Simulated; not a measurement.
# ClFH₄OSi₂: trial inputs and their diagnosis

3 inputs were typed for ClFH₄OSi₂. Each is run as it stands; the log then has to tell whether the result can be used.

The runs use an electronic-structure code, Gaussian basis; the settings change from run to run.

## Step 1: The geometry

The geometry comes from an earlier relaxation with PBE0-D4 in a triple-zeta def2 set; it is a stationary point, not always the lowest conformer.

SMILES `O[Si](F)([SiH3])Cl`, 9 atoms, charge 0, spin multiplicity 1.

Atoms are counted from 1 here; the program's logs count them from 0.

Bond lengths: O1–Si2 1.624 Å, O1–H6 0.960 Å, Si2–F3 1.594 Å, Si2–Si4 2.329 Å, Si2–Cl5 2.053 Å, Si4–H7 1.484 Å, Si4–H8 1.485 Å, Si4–H9 1.485 Å. Angles: Si2–O1–H6 119.7°, O1–Si2–F3 110.0°, O1–Si2–Si4 109.3°, O1–Si2–Cl5 110.0°, F3–Si2–Si4 110.8°, F3–Si2–Cl5 105.1°, Si4–Si2–Cl5 111.5°, Si2–Si4–H7 108.7°, Si2–Si4–H8 108.6°, Si2–Si4–H9 109.8°, H7–Si4–H8 109.8°, H7–Si4–H9 110.0°, H8–Si4–H9 109.8°.

## Step 2: Attempt 1

in.yaml reads:

```yaml
crystal:
  periodic: [false, false, false]
  atoms:
    - {symbol: O, position_ang: [-0.501746, 1.761043, -0.172372]}
    - {symbol: Si, position_ang: [0.346976, 0.589205, -0.677046]}
    - {symbol: F, position_ang: [1.728193, 1.012488, -0.704637]}
    - {symbol: Si, position_ang: [-0.236370, -1.209490, 0.888965]}
    - {symbol: Cl, position_ang: [0.183518, -0.124834, -2.486703]}
    - {symbol: H, position_ang: [-0.474587, 2.704562, -0.844723]}
    - {symbol: H, position_ang: [-1.616602, -1.628303, 0.880125]}
    - {symbol: H, position_ang: [0.608487, -2.402195, 0.522712]}
    - {symbol: H, position_ang: [0.053157, -0.850321, 2.283955]}
basis:
  gaussian: {orbitals: def2-TZVPP}
hamiltonian: {xc: {name: revPBE}}
relax: {f_tol: 0.001, max_steps: 3}
output: {forces: true}
```

The run is started by

```console
$ dft run in.yaml --threads 4 --pin off --events-out ev --progress --plain --max-ram 10444MiB
```

The log of the run:

```text
Functional definition: revPBE
  name "revPBE"
  cite "Zhang & Yang, Phys. Rev. Lett. 80, 890 (1998) doi:10.1103/PhysRevLett.80.890"
  cite "Perdew, Burke & Ernzerhof, Phys. Rev. Lett. 77, 3865 (1996) doi:10.1103/PhysRevLett.77.3865"
  parameter kappa = 1.245
  parameter beta = 0.06672455060314922
  exchange = pbe_x(kappa = kappa, mu = beta*pi^2/3)
  correlation = pbe_c(beta = beta)
1413 factors; their error is unknown
mean field evaluation 1: about -33097.2117 eV, gradient 7.1e1 eV
mean field evaluation 2: about -33063.6962 eV, gradient 1.5e2 eV
mean field evaluation 4: about -33105.2633 eV, gradient 1.2e1 eV
mean field evaluation 8: about -33105.4474 eV, gradient 1.9e-1 eV
mean field evaluation 16: about -33105.4067 eV, gradient 2.7e-4 eV
mean field -33105.40671275 eV, -1216.6012570428 hartree, gradient 5.5e-5 eV, S^2 0.000000; 0 other end points of the search recorded, 0 dependent functions left out
the calculation of the forces begins
reference -33105.40676855 eV, -1216.6012590935 hartree; 33, 33 occupied and 211, 211 virtual orbitals, 1413 factors
relax step   1: F+E_penalty+E_count = -33105.40671275 eV  Δ(F+E_penalty+E_count) = +0.000e0 eV  max|allowed force component| = 8.867e0 eV/Å  Δτ_max = 0.0000 Å  (29 SCF iters, accepted)
these checks for a lower state are left out or cut short: starts, cluster_reference, orbital_swaps, neighbouring_geometries, increment
1413 factors; their error is unknown
mean field -33106.91969447 eV, -1216.6568580956 hartree, gradient 1.7e-5 eV, S^2 0.000000; 0 other end points of the search recorded, 0 dependent functions left out
the calculation of the forces begins
reference -33106.91975108 eV, -1216.6568601761 hartree; 33, 33 occupied and 211, 211 virtual orbitals, 1413 factors
relax step   2: F+E_penalty+E_count = -33106.91969447 eV  Δ(F+E_penalty+E_count) = -1.513e0 eV  max|allowed force component| = 4.217e0 eV/Å  Δτ_max = 0.1940 Å  (37 SCF iters, accepted)
these checks for a lower state are left out or cut short: starts, cluster_reference, orbital_swaps, neighbouring_geometries, increment
1413 factors; their error is unknown
mean field evaluation 32: about -33107.2520 eV, gradient 2.6e-5 eV
mean field -33107.25197451 eV, -1216.6690691618 hartree, gradient 1.2e-5 eV, S^2 0.000000; 0 other end points of the search recorded, 0 dependent functions left out
the calculation of the forces begins
reference -33107.25203104 eV, -1216.6690712393 hartree; 33, 33 occupied and 211, 211 virtual orbitals, 1413 factors
relax step   3: F+E_penalty+E_count = -33107.25197451 eV  Δ(F+E_penalty+E_count) = -3.323e-1 eV  max|allowed force component| = 1.767e0 eV/Å  Δτ_max = 0.1966 Å  (37 SCF iters, accepted)
Error: geometry relaxation did not converge after 3 steps: max|allowed force component| = 1.77e0 eV/Å (threshold 1.0e-3). Raise `relax.max_steps` over both its present limit and 3, loosen `relax.f_tol`, or start from a geometry closer to equilibrium. Where this run's directory can be resumed (`checkpoint.write`), a resume goes on for up to `relax.max_steps` more
```

It took 4.7 s on 4 threads of Intel Xeon Platinum 8488C, shared host.

**Diagnosis.** It stopped unconverged. The relaxation is allowed too few steps for its threshold. The start was also shaken off the relaxed geometry, so there is far to go. To mend it, raise relax.max_steps.

## Step 3: Attempt 2

in.yaml reads:

```yaml
crystal:
  periodic: [false, false, false]
  atoms:
    - {symbol: O, position_ang: [-0.506835, 1.800977, -0.265736]}
    - {symbol: Si, position_ang: [0.302267, 0.490075, -0.570651]}
    - {symbol: F, position_ang: [1.874068, 0.827293, -0.603128]}
    - {symbol: Si, position_ang: [-0.224882, -1.198883, 0.919295]}
    - {symbol: Cl, position_ang: [-0.047170, -0.043610, -2.531184]}
    - {symbol: H, position_ang: [-0.548361, 2.531756, -0.810763]}
    - {symbol: H, position_ang: [-1.600041, -1.502565, 0.792318]}
    - {symbol: H, position_ang: [0.609997, -2.388751, 0.576768]}
    - {symbol: H, position_ang: [0.115675, -0.725816, 2.353969]}
basis:
  gaussian: {orbitals: LANL2DZ, fitting: {mean_field: def2-universal-jkfit}, final_grid: {core_spheres: 5, valence_spheres: 4, degree: 11}}
hamiltonian: {xc: {name: B97M-V}}
accuracy: high
output: {forces: true}
```

Launched as before.

The log of the run:

```text
Error: <dir> can't be read: No such file or directory (os error 2)
```

Wall time 0.05 s (4 threads of Intel Xeon Platinum 8488C, shared host).

**Diagnosis.** Nothing was computed: the input was turned down at the start. It says: «<dir> can't be read: No such file or directory (os error 2)» The basis set isn't in the library under that name. The cure: choose a basis that the program's library holds for every element. Its coordinates are also moved off the relaxed structure.

## Step 4: Attempt 3

in.yaml reads:

```yaml
crystal:
  periodic: [false, false, false]
  atoms:
    - {symbol: O, position_ang: [-0.503401, 1.851621, -0.195024]}
    - {symbol: Si, position_ang: [0.340569, 0.517999, -0.578330]}
    - {symbol: F, position_ang: [1.902216, 0.836235, -0.556258]}
    - {symbol: Si, position_ang: [-0.178706, -1.180553, 0.928347]}
    - {symbol: Cl, position_ang: [-0.065660, -0.039600, -2.511986]}
    - {symbol: H, position_ang: [-0.543352, 2.583156, -0.814900]}
    - {symbol: H, position_ang: [-1.623025, -1.501080, 0.806451]}
    - {symbol: H, position_ang: [0.632897, -2.377617, 0.592380]}
    - {symbol: H, position_ang: [0.127061, -0.736464, 2.312220]}
basis:
  gaussian: {orbitals: def2-TZVPPP}
hamiltonian: {xc: {name: revPBE0}, dispersion: d3bj}
output: {forces: true}
```

Same command.

The log of the run:

```text
Error: <dir> can't be read: No such file or directory (os error 2)
```

Wall time 0.05 s (4 threads of Intel Xeon Platinum 8488C, shared host).

What is wrong: The program refused the input before any cycle. It says: «<dir> can't be read: No such file or directory (os error 2)» The basis set isn't in the library under that name. The cure: name a listed orbital basis.

## Step 5: How the tries ended

| attempt | level | ended | cause | time |
| --- | --- | --- | --- | --- |
| 1 | revPBE/def2-TZVPP | not converged | the relaxation is allowed too few steps for its threshold | 4.7 s |
| 2 | B97M-V/LANL2DZ | refused | the basis set isn't in the library under that name | 0.05 s |
| 3 | revPBE0/def2-TZVPPP | refused | the basis set isn't in the library under that name | 0.05 s |

In words: 1 not converged, 2 refused. A refusal costs next to no computing time.
